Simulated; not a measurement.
# Nb2SiN2: one candidate of a structure search, part 2 of 4

Aim: relax a trial structure of Nb2SiN2 and see where it ends, then test the end with a random kick.

DFT PBE, scalar-relativistic, plane waves, PAW.

### 3 Rough relaxation on the coarse mesh

Input file input.yaml:

```yaml
crystal:
  lattice:
    - [3.07294457, 0.0, 0.0]
    - [-1.53647228, 2.66124806, 0.0]
    - [0.0, 0.0, 7.69967289]
  atoms:
    - { symbol: Nb, position: [0.33333333, 0.66666667, 0.35459685] }
    - { symbol: Nb, position: [0.66666667, 0.33333333, 0.64540315] }
    - { symbol: Si, position: [0.0, 0.0, 0.5] }
    - { symbol: "N", position: [0.33333333, 0.66666667, 0.83092904] }
    - { symbol: "N", position: [0.66666667, 0.33333333, 0.16907096] }
basis:
  ecutwfc: 420
kpoints:
  mp_grid: { grid: [6, 6, 2] }
hamiltonian:
  xc: pbe
scf:
  occupations: { method: gaussian, width: 0.1 }
  lower_state_search: "off"
output:
  forces: true
  stress: true
  eigenvalues: true
relax:
  adjacent_minimum: "off"
  f_tol: 0.04
  max_steps: 70
  cell: { stress_tol: 0.4 }
```

Started as:

```sh
$ dft run input.yaml --threads 1 --pin off --max-ram 2560MiB --backend cpu --events-out ev --progress --plain --runs-dir out
```

The program printed:

```text
Warning: RAYON_NUM_THREADS=1 ignored (pool sized by the plan → 1); use --threads N
Engine: dft, aarch64-unknown-linux-gnu
Pseudopotentials: kind: paw
Pseudopotential: Nb, paw, valence charge 13, recommended cutoff 420 eV (normal), Nb.paw
Pseudopotential: Si, paw, valence charge 4, recommended cutoff 420 eV (normal), Si.paw
Pseudopotential: N, paw, valence charge 5, recommended cutoff 420 eV (normal), N.paw
Functional definition: PBE
  parameter kappa = 0.804
  parameter beta = 0.06672455060314922
  exchange = pbe_x(kappa = kappa, mu = beta*pi^2/3)
  correlation = pbe_c(beta = beta)
Crystal: 5 atoms, lattice volume = 62.967 Å³
Basis set: ecut = 420 eV, 1225 PW (Γ), exchange–correlation on 48×48×108 points (8 copies of the dense FFT grid, shifted against one another)
Bands: 25, of which v1, the nominal top of the filled ones, is band 20 counted from 1 (19 counted from 0)
Symmetry: 12 space group operations
Space group: P-3m1 (ITA 164), of the structure as read, at distance tolerance 4.0e-5 Å
k-points: 14 of 72
Non-local potential: Nb, projectors of the file, l = 0: 3, l = 1: 2, l = 2: 2, l = 3: 1
Non-local potential: Si, projectors of the file, l = 0: 2, l = 1: 2, l = 2: 2
Non-local potential: N, projectors of the file, l = 0: 2, l = 1: 2, l = 2: 1
PAW form: soft (Blöchl's): semilocal exchange-correlation on the pseudo side does not see the compensation charge
PAW one-centre angular grid: Nb, 590 points (default); XC on 64 Gauss nodes
PAW one-centre angular grid: Si, 110 points (default); XC on 64 Gauss nodes
PAW one-centre angular grid: N, 110 points (default); XC on 64 Gauss nodes
Initial density: superposition of atomic densities (neutral atoms: chi_scale 0, normalization atom), corrected by the library's trained network
Initial wavefunctions: pseudopotential atomic-orbital guess
Functional: x = pbe(κ = 0.804, μ = 0.2195149727645171), c = pbe(β = 0.06672455060314922)
SCF iter   1: F=—  HF=-10497.370273 eV  |F-HF|=—  |Δ(HF+E_count)|=         —  Δρ=1.76e-2  dr2=5.51e-1  ethr=1.77e-3  ⟨swp⟩=7.3  Hψ=1945  notcnv=0
preconditioner: auto → LDOS  [metal: Δε(μ)=0.042 eV  Ē_g=7.144 eV  σ=0.100 eV  W_gap=0.23  n_scr=24 (ndim 8)  ℏωp=22.9 eV  f_vac=0.056  D(μ)=2.41/eV (n_scr^D=24)  β→1.0]
SCF iter   2: F=—  HF=-10497.338620 eV  |F-HF|=—  |Δ(HF+E_count)|=   3.17e-2  Δρ=1.35e-2  dr2=2.68e-1  ethr=1.38e-3  ⟨swp⟩=3.0  Hψ=695  notcnv=0  defer=6
SCF iter   3: F=—  HF=-10497.309552 eV  |F-HF|=—  |Δ(HF+E_count)|=   2.91e-2  Δρ=1.52e-3  dr2=4.12e-3  ethr=6.71e-4  ⟨swp⟩=2.3  Hψ=488  notcnv=0  defer=6
SCF iter   4: F=—  HF=-10497.309485 eV  |F-HF|=—  |Δ(HF+E_count)|=   6.66e-5  Δρ=3.92e-4  dr2=1.36e-4  ethr=1.03e-5  ⟨swp⟩=2.3  Hψ=530  notcnv=0  defer=6
SCF iter   5: F=—  HF=-10497.309462 eV  |F-HF|=—  |Δ(HF+E_count)|=   2.27e-5  Δρ=1.19e-4  dr2=6.24e-6  ethr=3.41e-7  ⟨swp⟩=2.4  Hψ=587  notcnv=0  defer=6
SCF iter   6: F=—  HF=-10497.309476 eV  |F-HF|=—  |Δ(HF+E_count)|=   1.33e-5  Δρ=3.27e-5  dr2=8.36e-7  ethr=1.56e-8  ⟨swp⟩=2.1  Hψ=629  notcnv=0  defer=6
SCF iter   7: F=-10497.309476 eV  HF=-10497.309476 eV  |F-HF|=1.11e-8  |Δ(HF+E_count)|=   2.29e-7  Δρ=1.05e-5  dr2=6.09e-8  ethr=2.50e-10  ⟨swp⟩=6.4  Hψ=1881  notcnv=0
SCF 1 converged in 7 iterations: F = -10497.309476 eV  dr2 = 6.09e-8
relax step   1: F+E_penalty+E_count = -10497.30947588 eV  Δ(F+E_penalty+E_count) = +0.000e0 eV  max|allowed force component| = 1.903e1 eV/Å  Δτ_max = 0.0000 Å  P = +79.500 GPa  Ω = 62.967 Å³  (7 SCF iters, dr2 threshold 1.00e-7 eV, accepted)
Crystal: 5 atoms, lattice volume = 67.124 Å³
Basis set: ecut = 420 eV, 1275 PW (Γ), exchange–correlation on 48×48×108 points (8 copies of the dense FFT grid, shifted against one another)
Initial density: handed on by an earlier stage of this run
Initial wavefunctions: those handed on with the density
SCF iter   1: F=—  HF=-10507.367322 eV  |F-HF|=—  |Δ(HF+E_count)|=         —  Δρ=1.10e-1  dr2=3.01e1  ethr=3.10e-3  ⟨swp⟩=8.5  Hψ=1865  notcnv=0
preconditioner: auto → LDOS  [metal: Δε(μ)=0.010 eV  Ē_g=7.905 eV  σ=0.100 eV  W_gap=0.05  n_scr=24 (ndim 8)  ℏωp=22.2 eV  f_vac=0.061  D(μ)=2.52/eV (n_scr^D=24)  β→1.0]
SCF iter   2: F=—  HF=-10505.261474 eV  |F-HF|=—  |Δ(HF+E_count)|=    2.11e0  Δρ=7.55e-2  dr2=7.07e0  ethr=3.10e-3  ⟨swp⟩=4.5  Hψ=936  notcnv=0  defer=11
SCF iter   3: F=—  HF=-10504.429993 eV  |F-HF|=—  |Δ(HF+E_count)|=   8.31e-1  Δρ=1.11e-2  dr2=9.54e-2  ethr=3.10e-3  ⟨swp⟩=4.3  Hψ=809  notcnv=0  defer=5
SCF iter   4: F=—  HF=-10504.415696 eV  |F-HF|=—  |Δ(HF+E_count)|=   1.43e-2  Δρ=2.62e-3  dr2=5.07e-3  ethr=2.38e-4  ⟨swp⟩=2.0  Hψ=545  notcnv=0  defer=5
SCF iter   5: F=—  HF=-10504.414848 eV  |F-HF|=—  |Δ(HF+E_count)|=   8.47e-4  Δρ=7.27e-4  dr2=4.34e-4  ethr=1.27e-5  ⟨swp⟩=2.2  Hψ=615  notcnv=0  defer=5
SCF iter   6: F=—  HF=-10504.414854 eV  |F-HF|=—  |Δ(HF+E_count)|=   5.62e-6  Δρ=2.08e-4  dr2=2.98e-5  ethr=1.09e-6  ⟨swp⟩=2.0  Hψ=597  notcnv=0  defer=5
SCF iter   7: F=—  HF=-10504.414853 eV  |F-HF|=—  |Δ(HF+E_count)|=   5.17e-7  Δρ=4.48e-5  dr2=8.20e-7  ethr=7.46e-8  ⟨swp⟩=2.4  Hψ=644  notcnv=0  defer=5
SCF iter   8: F=-10504.414854 eV  HF=-10504.414854 eV  |F-HF|=6.31e-9  |Δ(HF+E_count)|=   2.56e-7  Δρ=1.17e-5  dr2=6.37e-8  ethr=1.25e-9  ⟨swp⟩=10.4  Hψ=1879  notcnv=0
SCF 2 converged in 8 iterations: F = -10504.414854 eV  dr2 = 6.37e-8
relax step   2: F+E_penalty+E_count = -10504.41485366 eV  Δ(F+E_penalty+E_count) = -7.105e0 eV  max|allowed force component| = 1.003e1 eV/Å  Δτ_max = 0.1933 Å  P = +36.629 GPa  Ω = 67.124 Å³  energy of the carried Pulay correction = -7.626e-3 eV  (8 SCF iters, dr2 threshold 5.00e-7 eV, accepted)
Crystal: 5 atoms, lattice volume = 72.537 Å³
Basis set: ecut = 420 eV, 1455 PW (Γ), exchange–correlation on 48×48×108 points (8 copies of the dense FFT grid, shifted against one another)
SCF iter   1: F=—  HF=-10510.428302 eV  |F-HF|=—  |Δ(HF+E_count)|=         —  Δρ=8.07e-2  dr2=1.32e1  ethr=3.10e-3  ⟨swp⟩=8.6  Hψ=1814  notcnv=0
preconditioner: auto → LDOS  [insulator: Δε(μ)=0.232 eV  Ē_g=7.982 eV  σ=0.100 eV  W_gap=0.81  n_scr=24 (ndim 8)  ℏωp=21.4 eV  f_vac=0.116  D(μ)=0.72/eV (n_scr^D=2)  ε∞_Penn≈8.2  β→1.0]
SCF iter   2: F=—  HF=-10516.530920 eV  |F-HF|=—  |Δ(HF+E_count)|=    6.10e0  Δρ=1.87e-1  dr2=7.72e1  ethr=3.10e-3  ⟨swp⟩=4.9  Hψ=1107  notcnv=0  defer=6  recentre
SCF iter   3: F=—  HF=-10508.710286 eV  |F-HF|=—  |Δ(HF+E_count)|=    7.82e0  Δρ=1.99e-2  dr2=9.06e-1  ethr=3.10e-3  ⟨swp⟩=4.1  Hψ=983  notcnv=0  defer=4
SCF iter   4: F=—  HF=-10508.596321 eV  |F-HF|=—  |Δ(HF+E_count)|=   1.14e-1  Δρ=3.44e-3  dr2=1.16e-2  ethr=2.26e-3  ⟨swp⟩=2.3  Hψ=538  notcnv=0  defer=5
SCF iter   5: F=—  HF=-10508.596187 eV  |F-HF|=—  |Δ(HF+E_count)|=   1.34e-4  Δρ=8.21e-4  dr2=2.59e-3  ethr=2.89e-5  ⟨swp⟩=2.9  Hψ=619  notcnv=0  defer=7
SCF iter   6: F=—  HF=-10508.595801 eV  |F-HF|=—  |Δ(HF+E_count)|=   3.86e-4  Δρ=5.15e-4  dr2=3.84e-4  ethr=6.48e-6  ⟨swp⟩=2.1  Hψ=473  notcnv=0  defer=7
SCF iter   7: F=—  HF=-10508.595806 eV  |F-HF|=—  |Δ(HF+E_count)|=   5.25e-6  Δρ=1.57e-4  dr2=5.87e-5  ethr=9.60e-7  ⟨swp⟩=2.3  Hψ=472  notcnv=0  defer=7
SCF iter   8: F=—  HF=-10508.595799 eV  |F-HF|=—  |Δ(HF+E_count)|=   7.70e-6  Δρ=4.00e-5  dr2=3.03e-6  ethr=1.47e-7  ⟨swp⟩=2.1  Hψ=421  notcnv=0  defer=7
SCF iter   9: F=-10508.595798 eV  HF=-10508.595798 eV  |F-HF|=3.95e-8  |Δ(HF+E_count)|=   2.69e-7  Δρ=6.67e-6  dr2=5.18e-8  ethr=1.25e-9  ⟨swp⟩=10.1  Hψ=1861  notcnv=0
SCF 3 converged in 9 iterations: F = -10508.595798 eV  dr2 = 5.18e-8
relax step   3: F+E_penalty+E_count = -10508.59579828 eV  Δ(F+E_penalty+E_count) = -4.181e0 eV  max|allowed force component| = 4.089e0 eV/Å  Δτ_max = 0.1947 Å  P = +21.659 GPa  Ω = 72.537 Å³  energy of the carried Pulay correction = -1.686e-2 eV  (9 SCF iters, dr2 threshold 5.00e-7 eV, accepted)
[... from here on, the SCF cycles and remarks between the steps are left out ...]
relax step   4: F+E_penalty+E_count = -10509.78740744 eV  Δ(F+E_penalty+E_count) = -1.192e0 eV  max|allowed force component| = 1.222e0 eV/Å  Δτ_max = 0.1141 Å  P = +7.745 GPa  Ω = 78.849 Å³  energy of the carried Pulay correction = -2.674e-2 eV  (7 SCF iters, dr2 threshold 5.00e-7 eV, accepted)
relax step   5: F+E_penalty+E_count = -10510.10800899 eV  Δ(F+E_penalty+E_count) = -3.206e-1 eV  max|allowed force component| = 4.951e-1 eV/Å  Δτ_max = 0.1512 Å  P = +3.862 GPa  Ω = 77.994 Å³  energy of the carried Pulay correction = -2.545e-2 eV  (8 SCF iters, dr2 threshold 5.00e-7 eV, accepted)
relax step   6: F+E_penalty+E_count = -10510.38536613 eV  Δ(F+E_penalty+E_count) = -2.774e-1 eV  max|allowed force component| = 3.514e-1 eV/Å  Δτ_max = 0.1941 Å  P = +1.080 GPa  Ω = 76.032 Å³  energy of the carried Pulay correction = -2.244e-2 eV  (7 SCF iters, dr2 threshold 5.00e-7 eV, accepted)
relax step   7: F+E_penalty+E_count = -10510.38154933 eV  Δ(F+E_penalty+E_count) = +3.817e-3 eV  max|allowed force component| = 3.439e-1 eV/Å  Δτ_max = 0.0665 Å  P = -2.813 GPa  Ω = 76.126 Å³  energy of the carried Pulay correction = -2.258e-2 eV  (6 SCF iters, dr2 threshold 5.00e-7 eV, rejected (line search))
relax step   8: F+E_penalty+E_count = -10510.39759369 eV  Δ(F+E_penalty+E_count) = -1.223e-2 eV  max|allowed force component| = 1.619e-1 eV/Å  Δτ_max = 0.0325 Å  P = +0.031 GPa  Ω = 75.940 Å³  energy of the carried Pulay correction = -2.229e-2 eV  (7 SCF iters, accepted)
relax step   9: F+E_penalty+E_count = -10510.40067447 eV  Δ(F+E_penalty+E_count) = -3.081e-3 eV  max|allowed force component| = 6.405e-2 eV/Å  Δτ_max = 0.0288 Å  P = -0.143 GPa  Ω = 76.274 Å³  energy of the carried Pulay correction = -2.281e-2 eV  (6 SCF iters, dr2 threshold 5.00e-7 eV, accepted)
relax step  10: F+E_penalty+E_count = -10510.40091220 eV  Δ(F+E_penalty+E_count) = -2.377e-4 eV  max|allowed force component| = 4.539e-3 eV/Å  Δτ_max = 0.0115 Å  P = -0.157 GPa  Ω = 76.692 Å³  energy of the carried Pulay correction = -2.346e-2 eV  (6 SCF iters, dr2 threshold 2.56e-7 eV, accepted)
relax step  11: F+E_penalty+E_count = -10510.47812685 eV  Δ(F+E_penalty+E_count) = -7.721e-2 eV  max|allowed force component| = 1.993e-3 eV/Å  Δτ_max = 0.0000 Å  P = +1.044 GPa  Ω = 76.692 Å³  stress off target by 1.90e0 GPa  SCF on the basis re-selected at this cell (its energy is not comparable with the rows above)  (6 SCF iters)
relax step  12: F+E_penalty+E_count = -10510.49763112 eV  Δ(F+E_penalty+E_count) = -1.950e-2 eV  max|allowed force component| = 6.636e-2 eV/Å  Δτ_max = 0.0633 Å  P = +0.078 GPa  Ω = 79.128 Å³  energy of the carried Pulay correction = -4.143e-3 eV  (7 SCF iters, dr2 threshold 5.00e-7 eV, accepted)
relax step  13: F+E_penalty+E_count = -10510.49973733 eV  Δ(F+E_penalty+E_count) = -2.106e-3 eV  max|allowed force component| = 2.708e-2 eV/Å  Δτ_max = 0.0646 Å  P = +0.591 GPa  Ω = 81.144 Å³  energy of the carried Pulay correction = -8.344e-3 eV  (6 SCF iters, dr2 threshold 5.00e-7 eV, accepted)
relax step  14: F+E_penalty+E_count = -10510.50000855 eV  Δ(F+E_penalty+E_count) = -2.712e-4 eV  max|allowed force component| = 1.602e-2 eV/Å  Δτ_max = 0.0152 Å  P = +0.062 GPa  Ω = 81.771 Å³  energy of the carried Pulay correction = -9.887e-3 eV  (5 SCF iters, dr2 threshold 5.00e-7 eV, accepted)
relax step  15: F+E_penalty+E_count = -10510.51550109 eV  Δ(F+E_penalty+E_count) = -1.549e-2 eV  max|allowed force component| = 1.611e-2 eV/Å  Δτ_max = 0.0000 Å  P = +0.151 GPa  Ω = 81.771 Å³  stress off target by 5.14e-1 GPa  SCF on the basis re-selected at this cell (its energy is not comparable with the rows above)  (5 SCF iters)
relax step  16: F+E_penalty+E_count = -10510.51605913 eV  Δ(F+E_penalty+E_count) = -5.580e-4 eV  max|allowed force component| = 1.866e-2 eV/Å  Δτ_max = 0.0188 Å  P = -0.064 GPa  Ω = 82.567 Å³  energy of the carried Pulay correction = -1.206e-3 eV  (6 SCF iters, dr2 threshold 5.00e-7 eV, accepted)
relax step  17: F+E_penalty+E_count = -10510.51516747 eV  Δ(F+E_penalty+E_count) = +8.917e-4 eV  max|allowed force component| = 2.600e-3 eV/Å  Δτ_max = 0.0399 Å  P = +0.097 GPa  Ω = 83.842 Å³  energy of the carried Pulay correction = -3.334e-3 eV  (8 SCF iters, accepted)
Basis set: ecut = 420 eV, 1629 PW (Γ), exchange–correlation on 48×48×144 points (8 copies of the dense FFT grid, shifted against one another)
iter 1 solved again at ethr=4.82e-8 eV; its pass at ethr=3.10e-3 eV (dr2=1.93e-5 eV) is discarded
SCF iter   1: F=—  HF=-10510.518994 eV  |F-HF|=—  |Δ(HF+E_count)|=         —  Δρ=1.43e-4  dr2=2.70e-6  ethr=4.82e-8  ⟨swp⟩=4.1  Hψ=2874  notcnv=0
preconditioner: auto → LDOS  [metal: Δε(μ)=0.112 eV  Ē_g=7.341 eV  σ=0.100 eV  W_gap=0.49  n_scr=24 (ndim 8)  ℏωp=19.9 eV  f_vac=0.124  D(μ)=3.05/eV (n_scr^D=24)  β→1.0]
SCF iter   2: F=—  HF=-10510.519013 eV  |F-HF|=—  |Δ(HF+E_count)|=   1.95e-5  Δρ=5.79e-5  dr2=2.99e-6  ethr=6.74e-9  ⟨swp⟩=2.0  Hψ=516  notcnv=0
SCF iter   3: F=—  HF=-10510.519013 eV  |F-HF|=—  |Δ(HF+E_count)|=   6.11e-7  Δρ=1.40e-5  dr2=1.56e-7  ethr=6.74e-9  ⟨swp⟩=2.0  Hψ=504  notcnv=0
SCF iter   4: F=—  HF=-10510.519013 eV  |F-HF|=—  |Δ(HF+E_count)|=   6.95e-8  Δρ=2.38e-6  dr2=3.31e-9  ethr=3.90e-10  ⟨swp⟩=2.0  Hψ=485  notcnv=0
SCF iter   5: F=-10510.519013 eV  HF=-10510.519013 eV  |F-HF|=1.46e-11  |Δ(HF+E_count)|=   1.83e-9  Δρ=2.25e-7  dr2=5.41e-11  ethr=8.00e-12  ⟨swp⟩=6.2  Hψ=1389  notcnv=0
SCF 18 converged in 5 iterations: F = -10510.519013 eV  dr2 = 5.41e-11
relax step  18: F+E_penalty+E_count = -10510.51901266 eV  Δ(F+E_penalty+E_count) = -3.845e-3 eV  max|allowed force component| = 2.905e-3 eV/Å  Δτ_max = 0.0000 Å  P = +0.108 GPa  Ω = 83.842 Å³  stress off target by 1.60e-1 GPa  SCF on the basis re-selected at this cell (its energy is not comparable with the rows above)  (5 SCF iters)
basis re-selected at this cell: Δ(F+E_penalty+E_count) = -3.845e-3 eV, ΔP = +0.012 GPa vs the last step (what re-selecting the basis moved, of the pressure what is left beyond the Pulay correction that the steps carried, after the strain that the cell walked since its last selection, with what the two solves' SCF thresholds leave and, on support functions, any second-order correction that the steps lacked; it is no measure of the basis error at this ecutwfc). The dense FFT grid was sized anew with the basis: this SCF ran on 24×24×72 points, the steps before it on 24×24×64, so part of this shift can come from that change (see relax.cell in the input reference). This SCF's stress stands 1.60e-1 GPa from its target on what of the cell is left free (relax.cell.stress_tol is 4.00e-1 GPa) and its largest allowed force component is 2.90e-3 eV/Å (relax.f_tol is 4.00e-2 eV/Å): within both
SCF converged after 5 iterations
Free energy (F): -10510.519013 eV
Harris-Foulkes:  -10510.519013 eV  (|F-HF|=1.46e-11)
Internal energy: -10510.503788 eV  (E = F + TS)
E sigma→0 (E₀):  -10510.511400 eV
Entropy (-TS):   -0.015224 eV (-3.045 meV/atom)
Fermi energy:    10.121094 eV
--- Per-component energies (eV) ---
  E_band       = -332.603997
  E_kinetic    = 1086.499596
  E_local      = -3224.043671  (includes V_loc(G=0)·N_el)
  E_nonlocal   = 352.912367
  E_hartree    = 1164.550795
  E_xc         = -525.501536
  E_vxc        = -623.923238  (∫ρ·V_xc dr)
  E_paw        = -6911.805920  (= ΣΔE_a)
  E_vpaw       = -253.150949  (= ΣTr[D̂ρ^β])
  E_aug_tail   = 0.000196  (compensation charges beyond the density's cutoff)
  E_ewald      = -2453.115615
  E_smearing   = -0.015224  (= −TS)
  E_closure    = -0.000000  (closes the sum)
  Σ components = -10510.519013   (vs F -10510.519013, Δ=0.00e0)
--- Forces (eV/Å), atoms counted from 1 ---
  atom   1  Nb     0.00000000     0.00000000    -0.00290468
  atom   2  Nb    -0.00000000    -0.00000000     0.00290468
  atom   3  Si     0.00000000    -0.00000000     0.00000000
  atom   4  N     -0.00000000    -0.00000000     0.00127795
  atom   5  N      0.00000000     0.00000000    -0.00127795
  max |Σ_I F_I| component: 5.55e-17 eV/Å
--- Stress (GPa, compression-positive) ---
        0.082410       0.000000      -0.000000
        0.000000       0.082410       0.000000
        0.000000       0.000000       0.160139
  P = ⅓ Tr σ = 0.1083 GPa (1.083 kbar)
--- Band table (eV; the first three rows and the last of 14) ---
  k-point 0: bands = ["-45.4644", "-45.4642", "-21.5283", "-21.5201", "-21.3457", "-21.3457", "-21.3456", "-21.3456", "-4.6501", "-4.5794", "0.4063", "5.0344", "5.0344", "5.0432", "5.0432", "5.1643", "5.2043", "7.1862", "11.0566", "11.0566", "11.1819", "11.1819", "12.4783", "13.2442", "14.3777"]
  k-point 1: bands = ["-45.4644", "-45.4643", "-21.5280", "-21.5206", "-21.3458", "-21.3458", "-21.3456", "-21.3456", "-4.6153", "-4.6148", "0.4090", "4.8868", "5.0311", "5.0311", "5.0463", "5.0463", "5.5732", "7.0589", "11.0606", "11.0606", "11.1778", "11.1778", "12.9033", "12.9254", "14.3735"]
  k-point 2: bands = ["-45.4459", "-45.4457", "-21.5563", "-21.5555", "-21.4736", "-21.4674", "-21.3850", "-21.3848", "-4.3990", "-4.3468", "0.7531", "4.4846", "4.9055", "5.3961", "5.3995", "5.4905", "5.7295", "7.7028", "10.1573", "10.5956", "10.7194", "11.0394", "12.3407", "12.8476", "14.2312"]
  k-point 13: bands = ["-45.3803", "-45.3803", "-21.9183", "-21.9183", "-21.7599", "-21.7589", "-21.3904", "-21.3904", "-3.7794", "-3.7794", "3.8060", "5.2343", "5.7277", "5.9298", "5.9298", "6.9455", "6.9455", "7.3621", "7.8514", "7.8514", "10.0213", "10.6664", "10.6664", "11.6867", "12.8174"]
--- Relaxed structure (15 steps of the walk, 14 accepted, 3 SCFs on fresh bases) ---
  F+E_penalty+E_count = -10510.51901266 eV   max|allowed force component| = 2.905e-3 eV/Å   (the final SCF, on the basis selected at the relaxed cell)
  cell:  # Å, volume = 83.8415 Å³
    - [3.1711161208802894, -2.9789747281313856e-9, -3.210346721720463e-17]
    - [-1.585558057860277, 2.7462671205221834, 1.6051733634720193e-17]
    - [-8.04395232882846e-17, 1.5113134234461602e-25, 9.62729540603072]
  atoms:
    - { symbol: Nb, position: [0.33333333333333326, 0.6666666666666666, 0.27228274143483605] }
    - { symbol: Nb, position: [0.6666666666666665, 0.3333333333333333, 0.7277172585651639] }
    - { symbol: Si, position: [3.0814879110195774e-33, -1.39914219557362e-34, 0.49999999999999994] }
    - { symbol: N, position: [0.33333333333333326, 0.6666666666666666, 0.8107085875100227] }
    - { symbol: N, position: [0.6666666666666665, 0.3333333333333333, 0.1892914124899774] }
```

Run time: 32 s. Hardware: 1 thread of Arm Neoverse V2, shared host; peak memory 0.36 GiB.

Relaxation path:

```csv
step,E - E(step 1) (eV/cell),largest force component (eV/Å),pressure (GPa),volume (Å³)
1,0.0000,19.0316,79.50,62.97
2,-7.1054,10.0308,36.63,67.12
3,-11.2863,4.0889,21.66,72.54
4,-12.4779,1.2219,7.75,78.85
5,-12.7985,0.4951,3.86,77.99
6,-13.0759,0.3514,1.08,76.03
7,-13.0721,0.3439,-2.81,76.13
8,-13.0881,0.1619,0.03,75.94
9,-13.0912,0.0640,-0.14,76.27
10,-13.0914,0.0045,-0.16,76.69
11,-13.1687,0.0020,1.04,76.69
12,-13.1882,0.0664,0.08,79.13
13,-13.1903,0.0271,0.59,81.14
14,-13.1905,0.0160,0.06,81.77
15,-13.2060,0.0161,0.15,81.77
16,-13.2066,0.0187,-0.06,82.57
17,-13.2057,0.0026,0.10,83.84
18,-13.2095,0.0029,0.11,83.84
```

Step 1 is the start. Steps 11, 15, 18 each repeat the geometry before them on a plane-wave basis chosen anew, so the energy can jump there without any move. Step 7 was tried and not accepted.

|  | before | after | change |
| --- | --- | --- | --- |
| a (Å) | 3.073 | 3.171 | +3.2 % |
| b (Å) | 3.073 | 3.171 | +3.2 % |
| c (Å) | 7.700 | 9.627 | +25.0 % |
| volume (Å³/atom) | 12.59 | 16.77 | +33.2 % |
| shortest distance (Å) | 2.098 | 1.998 | -4.8 % |
| space group (0.01 Å) | P-3m1 | P-3m1 | same |

The end holds layers, chains or molecules that no bond joins, and this functional has no dispersion term, so the space between them comes out too large.

The run keeps the 12 symmetry operations of the start, so it could not have lowered the symmetry.

(Continued in part 3 of 4.)
